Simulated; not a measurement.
# GdNbO4: further runs on a relaxed guess, part 3 of 4

This session takes a relaxed cell of GdNbO4 and sets out to compute bands, density of states and charges, tighten the relaxation and compute its phonons.

DFT PBE, scalar-relativistic, plane waves, PAW. The steps go on from the part before.

### Step 4. Tight relaxation for the response runs, on the response runs' mesh and smearing

input.yaml

```yaml
crystal:
  lattice:
    - [3.6163971794, -5.6204275643, -0.0114153779]
    - [3.6163971794, 5.6204275643, -0.0114153779]
    - [-3.4548597956, 0.0, 3.8523973629]
  atoms:
    - { symbol: Gd, position: [0.1278349281, 0.8721650719, 0.75], spin: 7.51 }
    - { symbol: Gd, position: [0.8721650719, 0.1278349281, 0.25], spin: 7.51 }
    - { symbol: Nb, position: [0.6093977294, 0.3906022706, 0.75] }
    - { symbol: Nb, position: [0.3906022706, 0.6093977294, 0.25] }
    - { symbol: O, position: [0.2865270199, 0.2190742928, 0.3077681643] }
    - { symbol: O, position: [0.7809257072, 0.7134729801, 0.1922318357] }
    - { symbol: O, position: [0.7134729801, 0.7809257072, 0.6922318357] }
    - { symbol: O, position: [0.2190742928, 0.2865270199, 0.8077681643] }
    - { symbol: O, position: [0.8658328883, 0.448830954, 0.659846734] }
    - { symbol: O, position: [0.551169046, 0.1341671117, 0.840153266] }
    - { symbol: O, position: [0.1341671117, 0.551169046, 0.340153266] }
    - { symbol: O, position: [0.448830954, 0.8658328883, 0.159846734] }
basis:
  ecutwfc: 420
kpoints:
  mp_grid: { grid: [6, 6, 6] }
hamiltonian:
  xc: pbe
scf:
  occupations: { method: gaussian, width: 0.02 }
output:
  forces: true
  stress: true
  eigenvalues: true
  populations: true
magnetization:
  spin_polarized: true
relax:
  adjacent_minimum: "off"
  f_tol: 0.001
  max_steps: 60
  cell: { stress_tol: 0.01 }
```

Run with:

```
$ dft run input.yaml --threads 4 --pin off --max-ram 8192MiB --backend cpu --events-out ev --progress --plain --runs-dir out
```

What it wrote:

```text
Warning: RAYON_NUM_THREADS=4 ignored (pool sized by the plan → 4); use --threads N
Gd: projections on atomic orbitals take those of the free atom [Kr 4d10] 4f7 5s2 5p6 5d1 6s2, of charge +0.00 (hamiltonian.pseudopotentials.projection_atoms); the dataset's partial waves leave at most 2.5e-4 of an orbital's norm unspanned inside its sphere
Engine: dft, aarch64-unknown-linux-gnu
Pseudopotentials: kind: paw
Pseudopotential: Gd, paw, valence charge 18, recommended cutoff 420 eV (normal), Gd.paw
Pseudopotential: Nb, paw, valence charge 13, recommended cutoff 420 eV (normal), Nb.paw
Pseudopotential: O, paw, valence charge 6, recommended cutoff 420 eV (normal), O.paw
Functional definition: PBE
  parameter kappa = 0.804
  parameter beta = 0.06672455060314922
  exchange = pbe_x(kappa = kappa, mu = beta*pi^2/3)
  correlation = pbe_c(beta = beta)
Crystal: 12 atoms, lattice volume = 156.162 Å³
Basis set: ecut = 420 eV, 3043 PW (Γ), exchange–correlation on 90×90×72 points (8 copies of the dense FFT grid, shifted against one another)
Bands: 76, of which v1, the nominal top of the filled ones, is band 55 counted from 1 (54 counted from 0)
Symmetry: 4 space group operations
Space group: C2/c (ITA 15), of the structure as read, at distance tolerance 5.4e-5 Å
Magnetic group: BNS 15.85 (UNI 92), of the structure as read, at distance tolerance 5.4e-5 Å
k-points: 68 of 216
Non-local potential: Gd, projectors of the file, l = 0: 3, l = 1: 2, l = 2: 2, l = 3: 3
Non-local potential: Nb, projectors of the file, l = 0: 3, l = 1: 2, l = 2: 2, l = 3: 1
Non-local potential: O, projectors of the file, l = 0: 2, l = 1: 2, l = 2: 1
PAW form: soft (Blöchl's): semilocal exchange-correlation on the pseudo side does not see the compensation charge
PAW one-centre angular grid: Gd, 590 points (default); XC on 64 Gauss nodes
PAW one-centre angular grid: Nb, 590 points (default); XC on 64 Gauss nodes
PAW one-centre angular grid: O, 110 points (default); XC on 64 Gauss nodes
Initial density: superposition of atomic densities (chi_scale 0.1, normalization cell, long waves kept (reshape's long-wave potential 0.01 eV rms))
Starting moments: Σ|m| = 15.02 μB on 2 of 12 sites
Initial wavefunctions: pseudopotential atomic-orbital guess
Functional: x = pbe(κ = 0.804, μ = 0.2195149727645171), c = pbe(β = 0.06672455060314922)
SCF iter   1: F=—  HF=-32331.534400 eV  |F-HF|=—  |Δ(HF+E_count)|=         —  Δρ=5.13e-2 (↑5.13e-2 ↓4.03e-2)  dr2=2.45e1  dr2_m=3.74e-1  M=14.000 μB ∫|m|=14.000 μB  β_m=0.30  ethr=3.10e-3  ⟨swp⟩=6.0  Hψ=37117  notcnv=0  defer=54
Mixer restart at iter 1: flushing history
preconditioner: auto → Resta (q_TF=auto, 2.574 Å⁻¹)  ε∞=5.3  [insulator: Δε(μ)=0.745 eV  Ē_g=14.390 eV  σ=0.020 eV  W_gap=1.00  n_scr=36 (ndim 8)  ℏωp=30.0 eV  f_vac=0.000  D(μ)=0.00/eV (n_scr^D=0)  ε∞_Penn≈5.3]
spin=Collinear: Resta preconditioning applied to the charge; magnetization (m = ρ↑ − ρ↓) channel mixes plain (no charge-response kernel on spin).
SCF iter   2: F=—  HF=-32327.451014 eV  |F-HF|=—  |Δ(HF+E_count)|=    4.08e0  Δρ=3.07e-2 (↑3.07e-2 ↓2.73e-2)  dr2=7.94e0  dr2_m=2.32e-1  M=14.000 μB ∫|m|=14.000 μB  β_m=0.46  ethr=3.10e-3  ⟨swp⟩=3.0  Hψ=21547  notcnv=0  defer=1154
SCF iter   3: F=—  HF=-32325.880365 eV  |F-HF|=—  |Δ(HF+E_count)|=    1.57e0  Δρ=1.33e-2 (↑1.20e-2 ↓1.33e-2)  dr2=5.37e-1  dr2_m=7.64e-2  M=14.000 μB ∫|m|=14.000 μB  β_m=0.56  ethr=3.10e-3  ⟨swp⟩=3.2  Hψ=18881  notcnv=0  defer=1272
SCF iter   4: F=—  HF=-32326.120095 eV  |F-HF|=—  |Δ(HF+E_count)|=   2.40e-1  Δρ=9.12e-3 (↑4.35e-3 ↓9.12e-3)  dr2=1.89e-1  dr2_m=2.54e-2  M=14.000 μB ∫|m|=14.001 μB  β_m=0.74  ethr=4.88e-4  ⟨swp⟩=2.9  Hψ=21766  notcnv=0  defer=1245
SCF iter   5: F=—  HF=-32326.336788 eV  |F-HF|=—  |Δ(HF+E_count)|=   2.17e-1  Δρ=4.44e-3 (↑3.70e-3 ↓4.44e-3)  dr2=5.53e-2  dr2_m=7.32e-3  M=14.000 μB ∫|m|=14.003 μB  β_m=0.87  ethr=1.72e-4  ⟨swp⟩=2.5  Hψ=18341  notcnv=0  defer=1244
SCF iter   6: F=—  HF=-32326.368536 eV  |F-HF|=—  |Δ(HF+E_count)|=   3.17e-2  Δρ=1.17e-3 (↑1.04e-3 ↓1.17e-3)  dr2=7.69e-3  dr2_m=1.47e-4  M=14.000 μB ∫|m|=14.013 μB  β_m=0.81  ethr=5.03e-5  ⟨swp⟩=2.4  Hψ=20195  notcnv=0  defer=1242
SCF iter   7: F=—  HF=-32326.368226 eV  |F-HF|=—  |Δ(HF+E_count)|=   3.09e-4  Δρ=5.31e-4 (↑5.21e-4 ↓5.31e-4)  dr2=1.75e-3  dr2_m=1.52e-5  M=14.000 μB ∫|m|=14.017 μB  β_m=0.76  ethr=6.99e-6  ⟨swp⟩=2.0  Hψ=17065  notcnv=0  defer=1242
SCF iter   8: F=—  HF=-32326.368245 eV  |F-HF|=—  |Δ(HF+E_count)|=   1.87e-5  Δρ=2.13e-4 (↑1.94e-4 ↓2.13e-4)  dr2=2.40e-4  dr2_m=9.00e-6  M=14.000 μB ∫|m|=14.017 μB  β_m=0.88  ethr=1.59e-6  ⟨swp⟩=2.0  Hψ=15090  notcnv=0  defer=1242
SCF iter   9: F=—  HF=-32326.368492 eV  |F-HF|=—  |Δ(HF+E_count)|=   2.47e-4  Δρ=8.59e-5 (↑6.47e-5 ↓8.59e-5)  dr2=5.26e-5  dr2_m=8.38e-7  M=14.000 μB ∫|m|=14.017 μB  β_m=0.94  ethr=2.18e-7  ⟨swp⟩=2.0  Hψ=17544  notcnv=0  defer=1242
SCF iter  10: F=—  HF=-32326.368542 eV  |F-HF|=—  |Δ(HF+E_count)|=   5.07e-5  Δρ=1.52e-5 (↑1.52e-5 ↓1.49e-5)  dr2=2.49e-6  dr2_m=6.15e-9  M=14.000 μB ∫|m|=14.017 μB  β_m=0.97  ethr=4.78e-8  ⟨swp⟩=2.0  Hψ=14932  notcnv=0  defer=1242
SCF iter  11: F=—  HF=-32326.368546 eV  |F-HF|=—  |Δ(HF+E_count)|=   3.99e-6  Δρ=4.23e-6 (↑3.66e-6 ↓4.23e-6)  dr2=1.31e-7  dr2_m=1.35e-9  M=14.000 μB ∫|m|=14.017 μB  β_m=0.99  ethr=2.27e-9  ⟨swp⟩=2.0  Hψ=15982  notcnv=0  defer=1242
SCF iter  12: F=-32326.368547 eV  HF=-32326.368547 eV  |F-HF|=1.71e-8  |Δ(HF+E_count)|=   2.38e-7  Δρ=1.87e-6 (↑1.87e-6 ↓1.14e-6)  dr2=1.37e-8  dr2_m=4.16e-10  M=14.000 μB ∫|m|=14.017 μB  ethr=9.09e-11  ⟨swp⟩=11.2  Hψ=51923  notcnv=0
SCF 1 converged in 12 iterations: F = -32326.368547 eV  dr2 = 1.37e-8
relax step   1: F+E_penalty+E_count = -32326.36854653 eV  Δ(F+E_penalty+E_count) = +0.000e0 eV  max|allowed force component| = 1.602e-3 eV/Å  Δτ_max = 0.0000 Å  P = -0.001 GPa  Ω = 156.162 Å³  (12 SCF iters, dr2 threshold 1.00e-7 eV, accepted)
[... 14 lines left out ...]
relax step   2: F+E_penalty+E_count = -32326.36852227 eV  Δ(F+E_penalty+E_count) = +2.426e-5 eV  max|allowed force component| = 1.930e-3 eV/Å  Δτ_max = 0.0003 Å  P = -0.001 GPa  Ω = 156.169 Å³  energy of the carried Pulay correction = -2.507e-5 eV  (6 SCF iters, dr2 threshold 1.03e-9 eV, accepted)
[... 10 lines left out ...]
relax step   3: F+E_penalty+E_count = -32326.36854721 eV  Δ(F+E_penalty+E_count) = -2.494e-5 eV  max|allowed force component| = 2.183e-3 eV/Å  Δτ_max = 0.0002 Å  P = +0.017 GPa  Ω = 156.163 Å³  energy of the carried Pulay correction = -1.982e-6 eV  (5 SCF iters, dr2 threshold 8.29e-10 eV, accepted)
[... 10 lines left out ...]
relax step   4: F+E_penalty+E_count = -32326.36851725 eV  Δ(F+E_penalty+E_count) = +2.997e-5 eV  max|allowed force component| = 9.112e-4 eV/Å  Δτ_max = 0.0001 Å  P = +0.002 GPa  Ω = 156.171 Å³  energy of the carried Pulay correction = -3.363e-5 eV  (5 SCF iters, dr2 threshold 1.21e-9 eV, accepted)
[... 11 lines left out ...]
relax step   5: F+E_penalty+E_count = -32326.36856416 eV  Δ(F+E_penalty+E_count) = -4.691e-5 eV  max|allowed force component| = 9.130e-4 eV/Å  Δτ_max = 0.0000 Å  P = +0.002 GPa  Ω = 156.171 Å³  stress off target by 5.76e-3 GPa  SCF on the basis re-selected at this cell (its energy is not comparable with the rows above)  (6 SCF iters)
basis re-selected at this cell: Δ(F+E_penalty+E_count) = -4.691e-5 eV, ΔP = +0.000 GPa vs the last step (what re-selecting the basis moved, of the pressure what is left beyond the Pulay correction that the steps carried, after the strain that the cell walked since its last selection, with what the two solves' SCF thresholds leave and, on support functions, any second-order correction that the steps lacked; it is no measure of the basis error at this ecutwfc). This SCF's stress stands 5.76e-3 GPa from its target on what of the cell is left free (relax.cell.stress_tol is 1.00e-2 GPa) and its largest allowed force component is 9.13e-4 eV/Å (relax.f_tol is 1.00e-3 eV/Å): within both
SCF converged after 6 iterations
Magnetization: 14.0000 μB (62.0000 up, 48.0000 down)
Absolute magnetization: 14.0183 μB (∫|ρ↑−ρ↓|, with the PAW one-centre terms)
Spin contamination: 0.0131 ħ² per cell (⟨S²⟩ above its minimum at these occupations)
Per-site moments (μB) at R_I (Å): [(6.831091497829532, 0.9790753395296516), (6.831091497829532, 0.9790753395296519), (0.0037929630526108184, 0.7678261512956719), (0.0037929630526111957, 0.7678261512956721), (0.002912476752327532, 0.7906555807164646), (0.0029124767523258945, 0.7906555807164647), (0.002912476752326417, 0.7906555807164647), (0.0029124767523270277, 0.7906555807164649), (0.0015557283829357909, 0.7678261512956726), (0.001555728382935483, 0.7678261512956719), (0.001555728382935753, 0.7678261512956721), (0.0015557283829359396, 0.7678261512956727)]
Free energy (F): -32326.368564 eV
Harris-Foulkes:  -32326.368564 eV  (|F-HF|=7.28e-12)
Internal energy: -32326.368564 eV  (E = F + TS)
E sigma→0 (E₀):  -32326.368564 eV
Fermi energy:    11.507225 eV
--- Per-component energies (eV) ---
  E_band       = -274.495374
  E_kinetic    = 2996.487617
  E_local      = -8257.531636  (includes V_loc(G=0)·N_el)
  E_nonlocal   = 1191.803032
  E_hartree    = 3094.233773
  E_xc         = -1411.942566
  E_vxc        = -1689.721292  (∫ρ·V_xc dr)
  E_paw        = -20306.677042  (= ΣΔE_a)
  E_vpaw       = -704.020411  (= ΣTr[D̂ρ^β])
  E_aug_tail   = 0.019686  (compensation charges beyond the density's cutoff)
  E_ewald      = -9632.761428
  E_smearing   = -0.000000  (= −TS)
  E_closure    = -0.000000  (closes the sum)
  Σ components = -32326.368564   (vs F -32326.368564, Δ=0.00e0)
--- Forces (eV/Å), atoms counted from 1 ---
  atom   1  Gd     0.00000000     0.00066499     0.00000000
  atom   2  Gd    -0.00000000    -0.00066499     0.00000000
  atom   3  Nb     0.00000000    -0.00091303     0.00000000
  atom   4  Nb    -0.00000000     0.00091303     0.00000000
  atom   5  O     -0.00073454     0.00038662     0.00016069
  atom   6  O      0.00073454     0.00038662    -0.00016069
  atom   7  O      0.00073454    -0.00038662    -0.00016069
  atom   8  O     -0.00073454    -0.00038662     0.00016069
  atom   9  O      0.00066313    -0.00016315     0.00004453
  atom  10  O     -0.00066313    -0.00016315    -0.00004453
  atom  11  O     -0.00066313     0.00016315    -0.00004453
  atom  12  O      0.00066313     0.00016315     0.00004453
  max |Σ_I F_I| component: 2.71e-20 eV/Å
--- Stress (GPa, compression-positive) ---
        0.004353       0.000000      -0.003169
        0.000000       0.004273       0.000000
       -0.003169       0.000000      -0.001358
  P = ⅓ Tr σ = 0.0024 GPa (0.024 kbar)
--- Band table (eV; the first three rows and the last of 136) ---
  k-point 0 ↑: bands = ["-44.3917", "-44.3833", "-32.5176", "-32.4945", "-20.7228", "-20.6889", "-20.6863", "-20.6216", "-20.6098", "-20.6013", "-10.4310", "-10.2296", "-10.1984", "-10.1887", "-10.1180", "-9.8617", "-7.1901", "-6.2570", "-5.9629", "-5.8521", "-5.7950", "-5.7343", "-5.6705", "-5.6195", "5.5746", "5.6537", "5.7455", "5.8333", "5.8962", "6.0563", "6.6272", "6.7465", "7.1186", "7.3470", "7.4460", "7.4806", "7.5430", "7.5476", "7.6649", "7.7722", "7.8131", "7.8806", "7.9150", "7.9353", "7.9967", "8.0417", "8.0521", "8.2015", "8.2549", "8.2558", "8.3051", "8.4470", "8.5254", "8.5819", "8.6014", "8.8043", "8.9318", "8.9708", "9.4478", "9.4959", "9.6476", "9.8940", "13.7989", "14.1454", "14.1803", "14.3712", "14.9594", "15.4312", "15.5181", "16.0406", "16.0554", "16.3247", "16.4719", "16.7190", "16.7390", "17.1840"]
[... 3 lines left out ...]
--- Relaxed structure (4 steps of the walk, 4 accepted, 1 SCFs on fresh bases) ---
  F+E_penalty+E_count = -32326.36856416 eV   max|allowed force component| = 9.130e-4 eV/Å   (the final SCF, on the basis selected at the relaxed cell)
  cell:  # Å, volume = 156.1709 Å³
    - [3.616535873560206, -5.620964055756123, -0.011253125763058465]
    - [3.616535873560206, 5.620964055756123, -0.011253125763058466]
    - [-3.454820880414647, -1.0033127192464309e-19, 3.851945511021147]
  atoms:
    - { symbol: Gd, position: [0.12783675865800828, 0.8721632413419915, 0.7499999999999999] }
    - { symbol: Gd, position: [0.8721632413419915, 0.12783675865800825, 0.24999999999999992] }
    - { symbol: Nb, position: [0.6094144656199274, 0.3905855343800724, 0.7499999999999999] }
    - { symbol: Nb, position: [0.3905855343800724, 0.6094144656199274, 0.24999999999999992] }
    - { symbol: O, position: [0.2865042358559974, 0.21902988297840417, 0.3078160694531385] }
    - { symbol: O, position: [0.7809701170215956, 0.7134957641440024, 0.19218393054686136] }
    - { symbol: O, position: [0.7134957641440025, 0.7809701170215957, 0.6921839305468613] }
    - { symbol: O, position: [0.21902988297840406, 0.28650423585599727, 0.8078160694531383] }
    - { symbol: O, position: [0.8658148429647533, 0.44883051000325336, 0.6598154538402728] }
    - { symbol: O, position: [0.5511694899967465, 0.1341851570352467, 0.8401845461597268] }
    - { symbol: O, position: [0.13418515703524672, 0.5511694899967465, 0.3401845461597271] }
    - { symbol: O, position: [0.44883051000325347, 0.8658148429647534, 0.1598154538402728] }
--- Löwdin populations: 12 sites ---
  site symbol       q [e]    m [muB]
     0     Gd     16.9292     6.9555
     1     Gd     16.9292     6.9555
     2     Nb     11.4832     0.0069
     3     Nb     11.4832     0.0069
     4      O      6.6266     0.0093
     5      O      6.6266     0.0093
     6      O      6.6266     0.0093
     7      O      6.6266     0.0093
     8      O      6.5714     0.0078
     9      O      6.5714     0.0078
    10      O      6.5714     0.0078
    11      O      6.5714     0.0078
  spilling = 0.003483 (of n_electrons = 110.000000)
```

Run time: 2.3 min. Hardware: 4 threads of Arm Neoverse V2, shared host; peak memory 1.4 GiB.

Step by step:

| step | E - E(step 1) (eV/cell) | largest force component (eV/Å) | pressure (GPa) | volume (Å³) |
| --- | --- | --- | --- | --- |
| 1 | 0.0000 | 0.0016 | 0.00 | 156.16 |
| 2 | 0.0000 | 0.0019 | 0.00 | 156.17 |
| 3 | 0.0000 | 0.0022 | 0.02 | 156.16 |
| 4 | 0.0000 | 0.0009 | 0.00 | 156.17 |
| 5 | 0.0000 | 0.0009 | 0.00 | 156.17 |

Step 1 is the start. Step 5 repeats the geometry before it on a plane-wave basis chosen anew for that cell, so its energy need not be comparable with the rows above.

Lengths and angles in the start's conventional setting:

|  | before | after | change |
| --- | --- | --- | --- |
| a (Å) | 7.233 | 7.233 | 0.0 % |
| b (Å) | 11.241 | 11.242 | 0.0 % |
| c (Å) | 5.175 | 5.174 | 0.0 % |
| volume (Å³/atom) | 13.01 | 13.01 | 0.0 % |
| shortest distance (Å) | 1.861 | 1.861 | 0.0 % |
| space group (0.01 Å) | C2/c | C2/c | same |

Forces and stress were held to the start's 4 operations: a distortion of lower symmetry was not tested.

Site by site:

| atom | moment in the atom's sphere (μB) | Löwdin electrons |
| --- | --- | --- |
| Gd1 | 6.83 | 16.93 |
| Gd2 | 6.83 | 16.93 |
| Nb3 | 0.00 | 11.48 |
| Nb4 | 0.00 | 11.48 |
| O5 | 0.00 | 6.63 |
| O6 | 0.00 | 6.63 |
| O7 | 0.00 | 6.63 |
| O8 | 0.00 | 6.63 |
| O9 | 0.00 | 6.57 |
| O10 | 0.00 | 6.57 |
| O11 | 0.00 | 6.57 |
| O12 | 0.00 | 6.57 |

The Löwdin counts miss 0.38 of the 110 electrons, which the atomic orbitals do not span, so they are no charges.

[end of part 3 of 4]
